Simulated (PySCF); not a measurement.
**C₆H₁₆O₂Si: NMR shifts**

Aim: predict the NMR shifts of C₆H₁₆O₂Si (`CCO[Si](C)(C)OCC`).

The runs use PySCF 2.14.0, with density-fitted response routines of our own; the level of theory stands in each step. All values are computed, except where a source is named. Atoms count from 0, in the outputs and in this text.

**Experimental background.**

T. M. Alam, M. Henry, Phys. Chem. Chem. Phys. (a906445a), supplement reports: 29Si shift of Si3 in neat against TMS (internal) (neat liquid) -5.57 ppm.

The results are compared with them further down.

## Step 1: Starting geometry

25 atoms, charge 0, multiplicity 1; geometry from: GFN2-xTB.

Bonds of the start (Å): C0–C1 1.52, C1–O2 1.40, O2–Si3 1.64, Si3–C4 1.90, Si3–C5 1.91, Si3–O6 1.62, O6–C7 1.41, C7–C8 1.52, C0–H9 1.09, C0–H10 1.09, C0–H11 1.09, C1–H12 1.10, C1–H13 1.10, C4–H14 1.09, C4–H15 1.08, C4–H16 1.09, C5–H17 1.09, C5–H18 1.09, C5–H19 1.09, C7–H20 1.10, C7–H21 1.10, C8–H22 1.09, C8–H23 1.09, C8–H24 1.09.

## Step 2: Nuclear shieldings: PBE0/pcSseg-1

Job settings and geometry (Å):

```
{"job": {"kind": "nmr", "xc": "PBE0", "basis": "pcSseg-1"}, "charge": 0, "multiplicity": 1}
C      3.159978     1.266813    -0.248138
C      2.407054    -0.001137     0.127162
O      1.029155     0.262384     0.150411
Si    -0.209225    -0.789106     0.345755
C     -0.155213    -1.695057     2.011561
C     -0.228260    -2.029142    -1.108848
O     -1.545113     0.124116     0.427051
C     -1.986596     1.124105    -0.455930
C     -3.104855     1.918473     0.201767
H      4.230650     1.082562    -0.228331
H      2.920550     2.058901     0.456225
H      2.871567     1.590836    -1.244739
H      2.620511    -0.796883    -0.596683
H      2.723031    -0.350353     1.117962
H      0.761609    -2.270119     2.101697
H     -0.985455    -2.382465     2.125002
H     -0.191330    -0.996074     2.841250
H      0.594288    -2.736671    -1.050575
H     -0.146286    -1.514798    -2.064055
H     -1.147935    -2.605845    -1.127181
H     -2.348448     0.652233    -1.378000
H     -1.149530     1.782063    -0.712110
H     -2.738825     2.386265     1.111727
H     -3.926468     1.255930     0.461427
H     -3.465789     2.687114    -0.476580
```

Level: GIAO PBE0/pcSseg-1 NMR shielding, non-relativistic, gas phase.

Standard output:

```text
coarse grid: 20232 points
cycle   1  E = -677.4172034533  dE =  8.343e-01  |g| = 9.815e-01  |ddm| = 4.228e+00
cycle   2  E = -677.2392681359  dE =  1.779e-01  |g| = 1.394e+00  |ddm| = 1.992e+00
cycle   3  E = -677.6006908563  dE = -3.614e-01  |g| = 1.553e-01  |ddm| = 1.352e+00
cycle   4  E = -677.6054374418  dE = -4.747e-03  |g| = 3.932e-02  |ddm| = 1.347e-01
cycle   5  E = -677.6058041849  dE = -3.667e-04  |g| = 4.289e-03  |ddm| = 3.077e-02
cycle   6  E = -677.6058072922  dE = -3.107e-06  |g| = 1.563e-03  |ddm| = 3.853e-03
final grid: 187544 points
cycle   7  E = -677.6804131276  dE = -3.972e-05  |g| = 1.442e-02  |ddm| = 2.689e-02
cycle   8  E = -677.6803758003  dE =  3.733e-05  |g| = 2.035e-02  |ddm| = 2.181e-02
cycle   9  E = -677.6804543788  dE = -7.858e-05  |g| = 1.873e-03  |ddm| = 1.373e-02
cycle  10  E = -677.6804551200  dE = -7.412e-07  |g| = 1.555e-04  |ddm| = 1.719e-03
cycle  11  E = -677.6804551243  dE = -4.271e-09  |g| = 6.816e-05  |ddm| = 1.985e-04
cycle  12  E = -677.6804551251  dE = -8.254e-10  |g| = 2.775e-05  |ddm| = 8.261e-05
converged SCF energy = -677.6804551251

GIAO shielding tensors (ppm)
atom      isotropic    diamagn.    paramagn.     s11        s22        s33       span
  0 C      166.337     247.115     -80.777    148.904    163.932    186.175     37.271
  1 C      126.139     243.320    -117.180     98.620    112.509    167.289     68.669
  2 O      273.338     407.480    -134.142    235.820    260.962    323.234     87.414
  3 Si     362.610     885.132    -522.522    337.604    369.727    380.497     42.893
  4 C      188.236     257.956     -69.720    180.031    185.899    198.777     18.746
  5 C      190.027     259.131     -69.104    181.474    189.553    199.055     17.581
  6 O      270.637     401.798    -131.161    220.611    278.864    312.435     91.824
  7 C      126.228     245.864    -119.636     97.536    113.239    167.910     70.375
  8 C      166.321     246.742     -80.422    148.624    164.014    186.324     37.700
  9 H       30.776      26.992       3.784     26.716     27.654     37.958     11.243
 10 H       30.216      30.217      -0.001     26.411     28.740     35.496      9.085
 11 H       30.263      30.677      -0.413     26.462     28.973     35.356      8.894
 12 H       27.948      31.935      -3.986     22.140     29.200     32.505     10.365
 13 H       27.832      31.133      -3.301     21.902     28.788     32.807     10.905
 14 H       31.914      32.568      -0.654     27.573     30.030     38.139     10.567
 15 H       31.691      31.864      -0.174     27.692     29.097     38.283     10.590
 16 H       31.676      33.431      -1.755     27.472     28.947     38.608     11.136
 17 H       31.639      32.915      -1.276     27.586     29.586     37.744     10.158
 18 H       31.666      34.960      -3.294     27.590     29.234     38.174     10.584
 19 H       31.766      32.432      -0.666     27.663     28.930     38.705     11.042
 20 H       27.814      32.361      -4.547     22.003     28.607     32.833     10.830
 21 H       27.534      34.277      -6.743     21.325     29.475     31.802     10.476
 22 H       30.259      30.227       0.032     26.323     29.115     35.339      9.016
 23 H       30.237      28.833       1.405     26.345     28.651     35.716      9.371
 24 H       30.786      27.462       3.324     26.710     27.687     37.961     11.251
```

Wall time 82 s (1 thread, shared host).

Shifts follow as δ = σ(reference) − σ, with reference shieldings (ppm) from runs at the same level and on the same kind of geometry: 1H TMS 31.72, 13C TMS 186.9, 29Si TMS 349.2, 17O H2O 336.1. The references are single molecules in the gas phase, so shifts against H2O, NH3, PH3, H3PO4 or CFCl3 are not on the usual liquid scales and can be off by tens of ppm. Atoms listed in one row are averaged.

```csv
atoms,environment,σ (ppm),δ (ppm),δ scaled to CDCl3,measured
"C1, C7",sp3 CH2 bonded to O,126.2,60.7,57.4,–
"C0, C8",methyl carbon,166.3,20.6,18.2,–
"C4, C5",methyl carbon bonded to Si,189.1,-2.2,-4.1,–
"H12, H13, H20, H21",hydrogen on an sp3 CH2 bonded to O,27.78,3.93,3.81,–
"H9, H10, H11, H22, H23, H24",hydrogen on a methyl carbon,30.42,1.29,1.33,–
"H14, H15, H16, H17, H18, H19",hydrogen on a methyl carbon bonded to Si,31.73,-0.01,0.10,–
"O2, O6","oxygen bonded to C, Si",272.0,64.1,–,–
Si3,"silicon bonded to 2 C, 2 O",362.6,-13.5,–,-5.6
```

The scaled column applies a straight-line fit of computed shieldings to shifts measured in CDCl3 (root-mean-square error 0.16 ppm for H, 1.9 ppm for C).

Sources of the measured values: liquid, neat; T. M. Alam, M. Henry, Phys. Chem. Chem. Phys. (a906445a), supplement, against TMS (internal).

The run also stored atomic charges by several schemes (e):

```csv
atoms,Mulliken,IAO,Hirshfeld,ESP fit
"C0, C8",-0.27,-0.42,-0.12,-0.41
"C1, C7",0.02,-0.03,0.01,0.36
"O2, O6",-0.64,-0.65,-0.23,-0.52
Si3,1.21,1.45,0.49,1.00
"C4, C5",-0.66,-0.76,-0.22,-0.67
```

Mayer bond orders: C0–C1 1.07, C1–O2 0.90, O2–Si3 0.94, Si3–C4 0.94, Si3–C5 0.92, Si3–O6 1.02, O6–C7 0.88, C7–C8 1.07.

## Step 3: Results

| quantity | value |
| --- | --- |
| 13C shifts against TMS (PBE0/pcSseg-1, means over atoms taken as alike) | 60.7, 20.6, -2.2 ppm |
| 1H shifts against TMS (PBE0/pcSseg-1, means over atoms taken as alike) | 3.93, 1.29, -0.01 ppm |
| 17O shifts against H2O (PBE0/pcSseg-1, means over atoms taken as alike) | 64.1 ppm |
| 29Si shifts against TMS (PBE0/pcSseg-1) | -13.5 ppm |
| measured, and computed on the same scale | Si3 δ -5.6, -13.5 ppm |

In words: At PBE0/pcSseg-1: The largest span, 90 ppm, is at O2, O6, where the paramagnetic term is -133 ppm. The one measured 29Si shift is missed by -7.9 ppm (computed less measured, unscaled). Vibration, temperature and solvent are missing from the calculation, and it holds one conformer, so part of the miss against the measured shifts is not the functional's.
